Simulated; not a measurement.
# MgSiN: a trial structure relaxed, part 2 of 3

The task: take a trial cell of MgSiN to zero force and stress.

DFT PBE, scalar-relativistic, plane waves, PAW.

### 4 Rough relaxation on the coarse mesh

input.yaml reads:

```yaml
crystal:
  lattice:
    - [3.37331851, 0.0, 0.0]
    - [0.0, 3.37331851, 0.0]
    - [0.0, 0.0, 3.43586741]
  atoms:
    - { symbol: Mg, position: [0.5, 0.5, 0.5] }
    - { symbol: Si, position: [0.5, 0.5, 0.0] }
    - { symbol: "N", position: [0.0, 0.0, 0.0] }
basis:
  ecutwfc: 420
kpoints:
  mp_grid: { grid: [6, 6, 6] }
hamiltonian:
  xc: pbe
scf:
  occupations: { method: gaussian, width: 0.1 }
  lower_state_search: "off"
output:
  forces: true
  stress: true
  eigenvalues: true
relax:
  adjacent_minimum: "off"
  f_tol: 0.04
  max_steps: 70
  cell: { stress_tol: 0.4 }
```

The run is started by

```bash
> dft run input.yaml --threads 1 --pin off --max-ram 2560MiB --backend cpu --events-out ev --progress --plain --runs-dir out
```

Standard output:

```text
Warning: RAYON_NUM_THREADS=1 ignored (pool sized by the plan → 1); use --threads N
Engine: dft, x86_64-unknown-linux-gnu
Pseudopotentials: kind: paw
Pseudopotential: Mg, paw, valence charge 10, recommended cutoff 420 eV (normal), Mg.paw
Pseudopotential: Si, paw, valence charge 4, recommended cutoff 420 eV (normal), Si.paw
Pseudopotential: N, paw, valence charge 5, recommended cutoff 420 eV (normal), N.paw
Functional definition: PBE
  parameter kappa = 0.804
  parameter beta = 0.06672455060314922
  exchange = pbe_x(kappa = kappa, mu = beta*pi^2/3)
  correlation = pbe_c(beta = beta)
Crystal: 3 atoms, lattice volume = 39.098 Å³
Basis set: ecut = 420 eV, 747 PW (Γ), exchange–correlation on 48×48×48 points (8 copies of the dense FFT grid, shifted against one another)
Bands: 14, of which v1, the nominal top of the filled ones, is band 10 counted from 1 (9 counted from 0)
Symmetry: 16 space group operations
Space group: P4/mmm (ITA 123), of the structure as read, at distance tolerance 3.4e-5 Å
k-points: 40 of 216
Non-local potential: Mg, projectors of the file, l = 0: 3, l = 1: 2, l = 2: 1
Non-local potential: Si, projectors of the file, l = 0: 2, l = 1: 2, l = 2: 2
Non-local potential: N, projectors of the file, l = 0: 2, l = 1: 2, l = 2: 1
PAW form: soft (Blöchl's): semilocal exchange-correlation on the pseudo side does not see the compensation charge
PAW one-centre angular grid: Mg, 110 points (default); XC on 64 Gauss nodes
PAW one-centre angular grid: Si, 110 points (default); XC on 64 Gauss nodes
PAW one-centre angular grid: N, 110 points (default); XC on 64 Gauss nodes
Initial density: superposition of atomic densities (neutral atoms: chi_scale 0, normalization atom), corrected by the library's trained network
Initial wavefunctions: pseudopotential atomic-orbital guess
Functional: x = pbe(κ = 0.804, μ = 0.2195149727645171), c = pbe(β = 0.06672455060314922)
SCF iter   1: F=—  HF=-2929.818684 eV  |F-HF|=—  |Δ(HF+E_count)|=         —  Δρ=7.30e-3  dr2=1.90e-2  ethr=1.77e-3  ⟨swp⟩=5.8  Hψ=3403  notcnv=0
preconditioner: auto → none  [metal: Δε(μ)=0.077 eV  Ē_g=9.482 eV  σ=0.100 eV  W_gap=0.38  n_scr=6 (ndim 8)  ℏωp=19.7 eV  f_vac=0.000  D(μ)=1.03/eV (n_scr^D=6)  sad-step TF]
SCF iter   2: F=—  HF=-2929.819454 eV  |F-HF|=—  |Δ(HF+E_count)|=   7.70e-4  Δρ=5.28e-3  dr2=1.31e-2  ethr=1.00e-4  ⟨swp⟩=1.1  Hψ=886  notcnv=0
SCF iter   3: F=—  HF=-2929.818345 eV  |F-HF|=—  |Δ(HF+E_count)|=   1.11e-3  Δρ=1.19e-3  dr2=3.10e-4  ethr=6.90e-5  ⟨swp⟩=1.5  Hψ=589  notcnv=0  defer=3
SCF iter   4: F=—  HF=-2929.818290 eV  |F-HF|=—  |Δ(HF+E_count)|=   5.46e-5  Δρ=3.01e-4  dr2=2.03e-5  ethr=1.63e-6  ⟨swp⟩=2.0  Hψ=908  notcnv=0  defer=3
SCF iter   5: F=—  HF=-2929.818346 eV  |F-HF|=—  |Δ(HF+E_count)|=   5.62e-5  Δρ=5.04e-5  dr2=1.39e-6  ethr=1.07e-7  ⟨swp⟩=2.3  Hψ=806  notcnv=0  defer=3
SCF iter   6: F=-2929.818346 eV  HF=-2929.818346 eV  |F-HF|=5.67e-8  |Δ(HF+E_count)|=   4.76e-8  Δρ=1.58e-5  dr2=9.65e-8  ethr=5.26e-10  ⟨swp⟩=4.8  Hψ=2551  notcnv=0
SCF 1 converged in 6 iterations: F = -2929.818346 eV  dr2 = 9.65e-8
relax step   1: F+E_penalty+E_count = -2929.81834624 eV  Δ(F+E_penalty+E_count) = +0.000e0 eV  max|allowed force component| = 2.583e-28 eV/Å  Δτ_max = 0.0000 Å  P = +75.995 GPa  Ω = 39.098 Å³  (6 SCF iters, dr2 threshold 1.00e-7 eV, accepted)
Crystal: 3 atoms, lattice volume = 40.548 Å³
Basis set: ecut = 420 eV, 781 PW (Γ), exchange–correlation on 48×48×48 points (8 copies of the dense FFT grid, shifted against one another)
Initial density: handed on by an earlier stage of this run
Initial wavefunctions: those handed on with the density
iter 1 solved again at ethr=1.96e-4 eV; its pass at ethr=3.10e-3 eV (dr2=3.73e-2 eV) is discarded
SCF iter   1: F=—  HF=-2932.803982 eV  |F-HF|=—  |Δ(HF+E_count)|=         —  Δρ=1.00e-2  dr2=3.72e-2  ethr=1.96e-4  ⟨swp⟩=1.0  Hψ=3842  notcnv=0
preconditioner: auto → none  [insulator: Δε(μ)=0.136 eV  Ē_g=9.496 eV  σ=0.100 eV  W_gap=0.66  n_scr=6 (ndim 8)  ℏωp=19.3 eV  f_vac=0.000  D(μ)=0.85/eV (n_scr^D=6)  ε∞_Penn≈5.1]
SCF iter   2: F=—  HF=-2932.797958 eV  |F-HF|=—  |Δ(HF+E_count)|=   6.02e-3  Δρ=4.75e-3  dr2=9.21e-3  ethr=1.96e-4  ⟨swp⟩=1.1  Hψ=563  notcnv=0
SCF iter   3: F=—  HF=-2932.796643 eV  |F-HF|=—  |Δ(HF+E_count)|=   1.31e-3  Δρ=3.04e-4  dr2=1.32e-5  ethr=4.85e-5  ⟨swp⟩=2.2  Hψ=688  notcnv=0
SCF iter   4: F=—  HF=-2932.796679 eV  |F-HF|=—  |Δ(HF+E_count)|=   3.51e-5  Δρ=1.03e-4  dr2=2.77e-6  ethr=6.94e-8  ⟨swp⟩=2.0  Hψ=943  notcnv=0
iter 5 did not close the SCF: its close was put off for the readings that it lacked (scf_convergence_deferred on its scf_iter line)
SCF iter   5: F=-2932.796680 eV  HF=-2932.796680 eV  |F-HF|=1.82e-8  |Δ(HF+E_count)|=   1.76e-6  Δρ=9.86e-6  dr2=2.50e-8  ethr=1.46e-8  ⟨swp⟩=2.5  Hψ=876  notcnv=0
SCF iter   6: F=-2932.796680 eV  HF=-2932.796680 eV  |F-HF|=8.98e-10  |Δ(HF+E_count)|=   2.45e-8  Δρ=1.76e-6  dr2=5.34e-10  ethr=1.32e-10  ⟨swp⟩=2.1  Hψ=1909  notcnv=0
SCF 2 converged in 6 iterations: F = -2932.796680 eV  dr2 = 5.34e-10
relax step   2: F+E_penalty+E_count = -2932.79668040 eV  Δ(F+E_penalty+E_count) = -2.978e0 eV  max|allowed force component| = 1.643e-29 eV/Å  Δτ_max = 0.0000 Å  P = +57.510 GPa  Ω = 40.548 Å³  energy of the carried Pulay correction = -2.247e-3 eV  (6 SCF iters, dr2 threshold 3.00e-7 eV, accepted)
Crystal: 3 atoms, lattice volume = 41.850 Å³
Basis set: ecut = 420 eV, 821 PW (Γ), exchange–correlation on 48×48×48 points (8 copies of the dense FFT grid, shifted against one another)
iter 1 solved again at ethr=1.14e-4 eV; its pass at ethr=3.10e-3 eV (dr2=2.16e-2 eV) is discarded
SCF iter   1: F=—  HF=-2935.115997 eV  |F-HF|=—  |Δ(HF+E_count)|=         —  Δρ=6.86e-3  dr2=2.15e-2  ethr=1.14e-4  ⟨swp⟩=1.0  Hψ=3804  notcnv=0
preconditioner: auto → none  [metal: Δε(μ)=0.039 eV  Ē_g=9.475 eV  σ=0.100 eV  W_gap=0.21  n_scr=6 (ndim 8)  ℏωp=19.0 eV  f_vac=0.000  D(μ)=1.54/eV (n_scr^D=14)]
SCF iter   2: F=—  HF=-2935.112007 eV  |F-HF|=—  |Δ(HF+E_count)|=   3.99e-3  Δρ=3.63e-3  dr2=6.64e-3  ethr=1.13e-4  ⟨swp⟩=1.0  Hψ=561  notcnv=0
SCF iter   3: F=—  HF=-2935.110974 eV  |F-HF|=—  |Δ(HF+E_count)|=   1.03e-3  Δρ=3.91e-4  dr2=5.00e-5  ethr=3.50e-5  ⟨swp⟩=2.3  Hψ=711  notcnv=0
SCF iter   4: F=—  HF=-2935.110895 eV  |F-HF|=—  |Δ(HF+E_count)|=   7.86e-5  Δρ=1.22e-4  dr2=5.15e-6  ethr=2.63e-7  ⟨swp⟩=2.1  Hψ=928  notcnv=0
iter 5 did not close the SCF: its close was put off for the readings that it lacked (scf_convergence_deferred on its scf_iter line)
SCF iter   5: F=-2935.110898 eV  HF=-2935.110898 eV  |F-HF|=7.38e-8  |Δ(HF+E_count)|=   2.90e-6  Δρ=2.79e-5  dr2=2.29e-7  ethr=2.71e-8  ⟨swp⟩=2.2  Hψ=765  notcnv=0
SCF iter   6: F=-2935.110898 eV  HF=-2935.110898 eV  |F-HF|=1.29e-9  |Δ(HF+E_count)|=   1.76e-7  Δρ=3.78e-6  dr2=3.92e-9  ethr=1.21e-9  ⟨swp⟩=2.8  Hψ=1986  notcnv=0
SCF 3 converged in 6 iterations: F = -2935.110898 eV  dr2 = 3.92e-9
relax step   3: F+E_penalty+E_count = -2935.11089820 eV  Δ(F+E_penalty+E_count) = -2.314e0 eV  max|allowed force component| = 4.207e-30 eV/Å  Δτ_max = 0.0000 Å  P = +42.452 GPa  Ω = 41.850 Å³  energy of the carried Pulay correction = -4.200e-3 eV  (6 SCF iters, dr2 threshold 3.00e-7 eV, accepted)
[... from here on, the SCF cycles and remarks between the steps are left out ...]
relax step   4: F+E_penalty+E_count = -2936.89647973 eV  Δ(F+E_penalty+E_count) = -1.786e0 eV  max|allowed force component| = 4.207e-29 eV/Å  Δτ_max = 0.0000 Å  P = +30.023 GPa  Ω = 42.930 Å³  energy of the carried Pulay correction = -5.783e-3 eV  (6 SCF iters, dr2 threshold 3.00e-7 eV, accepted)
relax step   5: F+E_penalty+E_count = -2938.24734002 eV  Δ(F+E_penalty+E_count) = -1.351e0 eV  max|allowed force component| = 1.643e-29 eV/Å  Δτ_max = 0.0000 Å  P = +19.961 GPa  Ω = 43.708 Å³  energy of the carried Pulay correction = -6.909e-3 eV  (6 SCF iters, dr2 threshold 3.00e-7 eV, accepted)
relax step   6: F+E_penalty+E_count = -2939.15398708 eV  Δ(F+E_penalty+E_count) = -9.066e-1 eV  max|allowed force component| = 7.954e-30 eV/Å  Δτ_max = 0.0000 Å  P = +21.395 GPa  Ω = 40.609 Å³  energy of the carried Pulay correction = -2.481e-3 eV  (6 SCF iters, dr2 threshold 3.00e-7 eV, accepted)
relax step   7: F+E_penalty+E_count = -2939.97854373 eV  Δ(F+E_penalty+E_count) = -8.246e-1 eV  max|allowed force component| = 1.055e-29 eV/Å  Δτ_max = 0.0000 Å  P = +13.334 GPa  Ω = 40.944 Å³  energy of the carried Pulay correction = -3.021e-3 eV  (6 SCF iters, dr2 threshold 3.00e-7 eV, accepted)
relax step   8: F+E_penalty+E_count = -2940.65635481 eV  Δ(F+E_penalty+E_count) = -6.778e-1 eV  max|allowed force component| = 2.161e-30 eV/Å  Δτ_max = 0.0000 Å  P = +10.158 GPa  Ω = 39.641 Å³  energy of the carried Pulay correction = -1.103e-3 eV  (6 SCF iters, dr2 threshold 3.00e-7 eV, accepted)
relax step   9: F+E_penalty+E_count = -2941.04302035 eV  Δ(F+E_penalty+E_count) = -3.867e-1 eV  max|allowed force component| = 2.169e-30 eV/Å  Δτ_max = 0.0000 Å  P = +5.652 GPa  Ω = 39.429 Å³  energy of the carried Pulay correction = -8.195e-4 eV  (6 SCF iters, dr2 threshold 3.00e-7 eV, accepted)
relax step  10: F+E_penalty+E_count = -2941.30434981 eV  Δ(F+E_penalty+E_count) = -2.613e-1 eV  max|allowed force component| = 2.518e-29 eV/Å  Δτ_max = 0.0000 Å  P = +4.415 GPa  Ω = 38.496 Å³  energy of the carried Pulay correction = +5.909e-4 eV  (6 SCF iters, dr2 threshold 3.00e-7 eV, accepted)
relax step  11: F+E_penalty+E_count = -2941.38604584 eV  Δ(F+E_penalty+E_count) = -8.170e-2 eV  max|allowed force component| = 2.518e-29 eV/Å  Δτ_max = 0.0000 Å  P = +0.781 GPa  Ω = 38.976 Å³  energy of the carried Pulay correction = -2.053e-4 eV  (6 SCF iters, dr2 threshold 3.00e-7 eV, accepted)
relax step  12: F+E_penalty+E_count = -2941.38711558 eV  Δ(F+E_penalty+E_count) = -1.070e-3 eV  max|allowed force component| = 2.108e-30 eV/Å  Δτ_max = 0.0000 Å  P = -0.108 GPa  Ω = 39.165 Å³  energy of the carried Pulay correction = -5.050e-4 eV  (6 SCF iters, dr2 threshold 3.00e-7 eV, accepted)
relax step  13: F+E_penalty+E_count = -2941.97334524 eV  Δ(F+E_penalty+E_count) = -5.862e-1 eV  max|allowed force component| = 2.112e-30 eV/Å  Δτ_max = 0.0000 Å  P = +8.833 GPa  Ω = 39.165 Å³  stress off target by 2.51e1 GPa  SCF on the basis re-selected at this cell (its energy is not comparable with the rows above)  (7 SCF iters)
relax step  14: F+E_penalty+E_count = -2942.14441800 eV  Δ(F+E_penalty+E_count) = -1.711e-1 eV  max|allowed force component| = 2.169e-30 eV/Å  Δτ_max = 0.0000 Å  P = +6.042 GPa  Ω = 40.255 Å³  energy of the carried Pulay correction = -1.977e-3 eV  (6 SCF iters, dr2 threshold 3.00e-7 eV, accepted)
relax step  15: F+E_penalty+E_count = -2942.25372977 eV  Δ(F+E_penalty+E_count) = -1.093e-1 eV  max|allowed force component| = 1.471e-29 eV/Å  Δτ_max = 0.0000 Å  P = +3.376 GPa  Ω = 41.444 Å³  energy of the carried Pulay correction = -4.585e-3 eV  (6 SCF iters, dr2 threshold 3.00e-7 eV, accepted)
relax step  16: F+E_penalty+E_count = -2942.31911752 eV  Δ(F+E_penalty+E_count) = -6.539e-2 eV  max|allowed force component| = 6.368e-30 eV/Å  Δτ_max = 0.0000 Å  P = +2.742 GPa  Ω = 42.125 Å³  energy of the carried Pulay correction = -6.443e-3 eV  (6 SCF iters, dr2 threshold 3.00e-7 eV, accepted)
relax step  17: F+E_penalty+E_count = -2942.35013696 eV  Δ(F+E_penalty+E_count) = -3.102e-2 eV  max|allowed force component| = 1.683e-29 eV/Å  Δτ_max = 0.0000 Å  P = +0.871 GPa  Ω = 43.373 Å³  energy of the carried Pulay correction = -1.022e-2 eV  (6 SCF iters, dr2 threshold 3.00e-7 eV, accepted)
relax step  18: F+E_penalty+E_count = -2942.35397224 eV  Δ(F+E_penalty+E_count) = -3.835e-3 eV  max|allowed force component| = 6.307e-30 eV/Å  Δτ_max = 0.0000 Å  P = -0.009 GPa  Ω = 44.154 Å³  energy of the carried Pulay correction = -1.292e-2 eV  (6 SCF iters, dr2 threshold 3.00e-7 eV, accepted)
relax step  19: F+E_penalty+E_count = -2942.38929118 eV  Δ(F+E_penalty+E_count) = -3.532e-2 eV  max|allowed force component| = 2.165e-30 eV/Å  Δτ_max = 0.0000 Å  P = +0.530 GPa  Ω = 44.154 Å³  stress off target by 1.82e0 GPa  SCF on the basis re-selected at this cell (its energy is not comparable with the rows above)  (6 SCF iters)
relax step  20: F+E_penalty+E_count = -2942.39492882 eV  Δ(F+E_penalty+E_count) = -5.638e-3 eV  max|allowed force component| = 1.044e-29 eV/Å  Δτ_max = 0.0000 Å  P = +0.216 GPa  Ω = 44.790 Å³  energy of the carried Pulay correction = -9.809e-4 eV  (6 SCF iters, dr2 threshold 3.00e-7 eV, accepted)
relax step  21: F+E_penalty+E_count = -2942.39636767 eV  Δ(F+E_penalty+E_count) = -1.439e-3 eV  max|allowed force component| = 1.265e-29 eV/Å  Δτ_max = 0.0000 Å  P = +0.162 GPa  Ω = 45.346 Å³  energy of the carried Pulay correction = -1.932e-3 eV  (6 SCF iters, dr2 threshold 3.00e-7 eV, accepted)
Basis set: ecut = 420 eV, 905 PW (Γ), exchange–correlation on 40×40×90 points (8 copies of the dense FFT grid, shifted against one another)
iter 1 solved again at ethr=6.63e-8 eV; its pass at ethr=3.10e-3 eV (dr2=1.26e-5 eV) is discarded
SCF iter   1: F=—  HF=-2942.398806 eV  |F-HF|=—  |Δ(HF+E_count)|=         —  Δρ=1.83e-4  dr2=2.28e-6  ethr=6.63e-8  ⟨swp⟩=3.4  Hψ=4871  notcnv=0
preconditioner: auto → none  [metal: Δε(μ)=0.094 eV  Ē_g=10.744 eV  σ=0.100 eV  W_gap=0.42  n_scr=8 (ndim 8)  ℏωp=17.9 eV  f_vac=0.000  D(μ)=2.20/eV (n_scr^D=16)]
SCF iter   2: F=—  HF=-2942.398844 eV  |F-HF|=—  |Δ(HF+E_count)|=   3.80e-5  Δρ=8.83e-5  dr2=3.63e-7  ethr=1.20e-8  ⟨swp⟩=2.0  Hψ=748  notcnv=0
SCF iter   3: F=—  HF=-2942.398847 eV  |F-HF|=—  |Δ(HF+E_count)|=   3.50e-6  Δρ=1.12e-5  dr2=6.15e-9  ethr=1.91e-9  ⟨swp⟩=2.0  Hψ=782  notcnv=0
iter 4 did not close the SCF: its close was put off for the readings that it lacked (scf_convergence_deferred on its scf_iter line)
SCF iter   4: F=-2942.398847 eV  HF=-2942.398847 eV  |F-HF|=2.11e-10  |Δ(HF+E_count)|=   6.45e-8  Δρ=7.85e-7  dr2=9.40e-11  ethr=3.24e-11  ⟨swp⟩=2.0  Hψ=786  notcnv=0
iter 5 did not close the SCF: its close was put off for the readings that it lacked (scf_convergence_deferred on its scf_iter line)
SCF iter   5: F=-2942.398847 eV  HF=-2942.398847 eV  |F-HF|=8.19e-12  |Δ(HF+E_count)|=  2.48e-10  Δρ=1.15e-7  dr2=1.46e-11  ethr=1.00e-12  ⟨swp⟩=2.0  Hψ=774  notcnv=0
SCF iter   6: F=-2942.398847 eV  HF=-2942.398847 eV  |F-HF|=1.82e-12  |Δ(HF+E_count)|=  4.55e-13  Δρ=4.61e-8  dr2=3.58e-13  ethr=1.00e-12  ⟨swp⟩=2.0  Hψ=1531  notcnv=0
SCF 22 converged in 6 iterations: F = -2942.398847 eV  dr2 = 3.58e-13
relax step  22: F+E_penalty+E_count = -2942.39884734 eV  Δ(F+E_penalty+E_count) = -2.480e-3 eV  max|allowed force component| = 2.102e-30 eV/Å  Δτ_max = 0.0000 Å  P = +0.185 GPa  Ω = 45.346 Å³  stress off target by 2.37e-1 GPa  SCF on the basis re-selected at this cell (its energy is not comparable with the rows above)  (6 SCF iters)
basis re-selected at this cell: Δ(F+E_penalty+E_count) = -2.480e-3 eV, ΔP = +0.022 GPa vs the last step (what re-selecting the basis moved, of the pressure what is left beyond the Pulay correction that the steps carried, after the strain that the cell walked since its last selection, with what the two solves' SCF thresholds leave and, on support functions, any second-order correction that the steps lacked; it is no measure of the basis error at this ecutwfc). The dense FFT grid was sized anew with the basis: this SCF ran on 20×20×45 points, the steps before it on 20×20×40, so part of this shift can come from that change (see relax.cell in the input reference). This SCF's stress stands 2.37e-1 GPa from its target on what of the cell is left free (relax.cell.stress_tol is 4.00e-1 GPa) and its largest allowed force component is 2.10e-30 eV/Å (relax.f_tol is 4.00e-2 eV/Å): within both
SCF converged after 6 iterations
Free energy (F): -2942.398847 eV
Harris-Foulkes:  -2942.398847 eV  (|F-HF|=1.82e-12)
Internal energy: -2942.387854 eV  (E = F + TS)
E sigma→0 (E₀):  -2942.393351 eV
Entropy (-TS):   -0.010993 eV (-3.664 meV/atom)
Fermi energy:    7.758497 eV
--- Per-component energies (eV) ---
  E_band       = -340.295285
  E_kinetic    = 248.026605
  E_local      = -1893.157331  (includes V_loc(G=0)·N_el)
  E_nonlocal   = 166.040659
  E_hartree    = 673.992720
  E_xc         = -144.206445
  E_vxc        = -160.602243  (∫ρ·V_xc dr)
  E_paw        = -931.549894  (= ΣΔE_a)
  E_vpaw       = -48.588502  (= ΣTr[D̂ρ^β])
  E_aug_tail   = 0.000093  (compensation charges beyond the density's cutoff)
  E_ewald      = -1061.534260
  E_smearing   = -0.010993  (= −TS)
  E_closure    = -0.000000  (closes the sum)
  Σ components = -2942.398847   (vs F -2942.398847, Δ=0.00e0)
--- Forces (eV/Å), atoms counted from 1 ---
  atom   1  Mg     0.00000000     0.00000000     0.00000000
  atom   2  Si     0.00000000     0.00000000     0.00000000
  atom   3  N      0.00000000     0.00000000     0.00000000
  max |Σ_I F_I| component: 3.16e-30 eV/Å
--- Stress (GPa, compression-positive) ---
        0.158606       0.000000       0.000000
        0.000000       0.158606      -0.000000
        0.000000      -0.000000       0.236802
  P = ⅓ Tr σ = 0.1847 GPa (1.847 kbar)
--- Band table (eV; the first three rows and the last of 40) ---
  k-point 0: bands = ["-68.1694", "-34.9191", "-34.8835", "-34.8835", "-11.1965", "0.5740", "2.1339", "3.2894", "3.2894", "7.2282", "9.2178", "12.9832", "14.7805", "15.1634"]
  k-point 1: bands = ["-68.1694", "-34.9191", "-34.8835", "-34.8835", "-11.1955", "0.3484", "2.5702", "3.2895", "3.2895", "6.8221", "9.4647", "12.9911", "13.4114", "16.9165"]
  k-point 2: bands = ["-68.1694", "-34.9191", "-34.8835", "-34.8835", "-11.1933", "0.0452", "3.2896", "3.2896", "3.4695", "5.9330", "9.9214", "12.3151", "13.0070", "18.2899"]
  k-point 39: bands = ["-68.1531", "-34.9614", "-34.9614", "-34.9015", "-7.2311", "-1.4193", "-1.4193", "3.8512", "5.2426", "9.1187", "10.4424", "10.4424", "12.1078", "15.4849"]
--- Relaxed structure (19 steps of the walk, 19 accepted, 3 SCFs on fresh bases) ---
  F+E_penalty+E_count = -2942.39884734 eV   max|allowed force component| = 2.102e-30 eV/Å   (the final SCF, on the basis selected at the relaxed cell)
  cell:  # Å, volume = 45.3465 Å³
    - [2.7328109804403047, 9.600765493401352e-34, -2.8293912689186185e-33]
    - [9.600765493401352e-34, 2.7328109804403047, 2.0065151247307267e-33]
    - [-3.661721126043608e-33, 2.0437204207954825e-33, 6.071899017598951]
  atoms:
    - { symbol: Mg, position: [0.5, 0.5, 0.5000000000000001] }
    - { symbol: Si, position: [0.5, 0.5, 6.625810761692024e-36] }
    - { symbol: N, position: [4.15971179618783e-34, -2.092853763298666e-34, -1.7192895532404346e-35] }
```

Wall time 19 s (1 thread of Intel Xeon 6975P-C (Granite Rapids), shared host); peak memory 0.34 GiB.

Relaxation path:

```csv
step,E - E(step 1) (eV/cell),largest force component (eV/Å),pressure (GPa),volume (Å³)
1,0.0000,0.0000,75.99,39.10
2,-2.9783,0.0000,57.51,40.55
3,-5.2926,0.0000,42.45,41.85
4,-7.0781,0.0000,30.02,42.93
5,-8.4290,0.0000,19.96,43.71
6,-9.3356,0.0000,21.39,40.61
7,-10.1602,0.0000,13.33,40.94
8,-10.8380,0.0000,10.16,39.64
9,-11.2247,0.0000,5.65,39.43
10,-11.4860,0.0000,4.41,38.50
11,-11.5677,0.0000,0.78,38.98
12,-11.5688,0.0000,-0.11,39.16
13,-12.1550,0.0000,8.83,39.16
14,-12.3261,0.0000,6.04,40.26
15,-12.4354,0.0000,3.38,41.44
16,-12.5008,0.0000,2.74,42.12
17,-12.5318,0.0000,0.87,43.37
18,-12.5356,0.0000,-0.01,44.15
19,-12.5709,0.0000,0.53,44.15
20,-12.5766,0.0000,0.22,44.79
21,-12.5780,0.0000,0.16,45.35
22,-12.5805,0.0000,0.18,45.35
```

Step 1 is the start. Steps 13, 19, 22 each repeat the geometry before them on a plane-wave basis chosen anew, so the energy can jump there without any move.

|  | before | after | change |
| --- | --- | --- | --- |
| a (Å) | 3.373 | 2.733 | -19.0 % |
| b (Å) | 3.373 | 2.733 | -19.0 % |
| c (Å) | 3.436 | 6.072 | +76.7 % |
| volume (Å³/atom) | 13.03 | 15.12 | +16.0 % |
| shortest distance (Å) | 1.718 | 1.932 | +12.5 % |
| space group (0.01 Å) | P4/mmm | P4/mmm | same |

The run keeps the 16 symmetry operations of the start, so it could not have lowered the symmetry.

(Part 2 of 3 ends here.)
